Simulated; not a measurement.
# GaPt3: one candidate structure

Where does GaPt3 go from the start given, structure listed in a database for this formula (Fmmm, No. 69)?

Computed with an electronic-structure code (DFT PBE, scalar-relativistic, plane waves, PAW, unless a step's input says otherwise).

### 1 The system as given

It takes space group Fmmm (No. 69, orthorhombic). The conventional cell has a = 7.776 Å, b = 7.784 Å, c = 7.934 Å, α = 90.00°, β = 90.00°, γ = 90.00°. Ga (site symmetry mm2) has 8 Pt at 2.55 to 2.75 Å as nearest neighbours. Pt (site symmetry m2m) has 2 Ga at 2.55 Å and 8 Pt at 2.79 to 2.80 Å as nearest neighbours. Pt (site symmetry 2mm) is surrounded by 2 Ga at 2.55 Å and 8 Pt at 2.79 to 2.80 Å. Around Pt (site symmetry 222) lie 4 Ga at 2.75 Å and 8 Pt at 2.80 Å.

Coordinates:

```xyz
8
Lattice="0.0000 3.8919 3.9670 3.8878 0.0000 3.9670 3.8878 3.8919 0.0000" Properties=species:S:1:pos:R:3 pbc="T T T"
Ga    3.8878    3.8919    5.9523
Ga    3.8878    3.8919    1.9816
Pt    3.8878    6.1737    3.9670
Pt    5.4947    3.8919    3.9670
Pt    2.2809    3.8919    3.9670
Pt    3.8878    1.6102    3.9670
Pt    1.9439    1.9460    1.9835
Pt    5.8317    5.8379    5.9505
```

### 2 A first look at the start

Input file input.yaml:

```yaml
crystal:
  lattice:
    - [0.0, 3.8919374937, 3.9669868531]
    - [3.8878229119, 0.0, 3.9669868531]
    - [3.8878229119, 3.8919374937, 0.0]
  atoms:
    - { symbol: Ga, position: [0.75023527, 0.75023527, 0.24976473] }
    - { symbol: Ga, position: [0.24976473, 0.24976473, 0.75023527] }
    - { symbol: Pt, position: [0.7931422, 0.2068578, 0.7931422] }
    - { symbol: Pt, position: [0.2933414, 0.7066586, 0.7066586] }
    - { symbol: Pt, position: [0.7066586, 0.2933414, 0.2933414] }
    - { symbol: Pt, position: [0.2068578, 0.7931422, 0.2068578] }
    - { symbol: Pt, position: [0.25, 0.25, 0.25] }
    - { symbol: Pt, position: [0.75, 0.75, 0.75] }
basis:
  ecutwfc: 420
kpoints:
  mp_grid: { grid: [4, 4, 4] }
hamiltonian:
  xc: pbe
scf:
  occupations: { method: gaussian, width: 0.1 }
  lower_state_search: "off"
output:
  forces: true
  stress: true
  eigenvalues: true
```

Run with:

```console
$ dft run input.yaml --threads 1 --pin off --max-ram 2560MiB --backend cpu --events-out ev --progress --plain --runs-dir out
```

What it wrote (excerpt; [...] marks lines left out):

```text
[...]
SCF converged after 7 iterations
Free energy (F): -82707.694009 eV
[...]
E sigma→0 (E₀):  -82707.684454 eV
Entropy (-TS):   -0.019110 eV (-2.389 meV/atom)
Fermi energy:    20.634769 eV
[...]
--- Forces (eV/Å), atoms counted from 1 ---
  atom   1  Ga     0.00000000     0.00000000    -0.00283700
  atom   2  Ga     0.00000000     0.00000000     0.00283700
  atom   3  Pt     0.00000000    -0.09645055     0.00000000
  atom   4  Pt     0.10348549     0.00000000     0.00000000
  atom   5  Pt    -0.10348549     0.00000000     0.00000000
  atom   6  Pt     0.00000000     0.09645055     0.00000000
  atom   7  Pt     0.00000000     0.00000000     0.00000000
  atom   8  Pt     0.00000000     0.00000000     0.00000000
[...]
--- Stress (GPa, compression-positive) ---
        5.452592       0.000000       0.000000
        0.000000       5.391737       0.000000
        0.000000       0.000000       5.317010
  P = ⅓ Tr σ = 5.3871 GPa (53.871 kbar)
--- Band table (eV; the first three rows and the last of 18) ---
[...]
```

Run time: 4.7 s. Hardware: 1 thread of Intel Xeon 6975P-C (Granite Rapids), shared host; peak memory 0.52 GiB.

From the probe: pressure 5.4 GPa, largest force 0.10 eV/Å, gap on this mesh none (metal). With stress or forces this large, a rough relaxation on a coarse mesh goes ahead of the careful one.

[end of part 1 of 4]
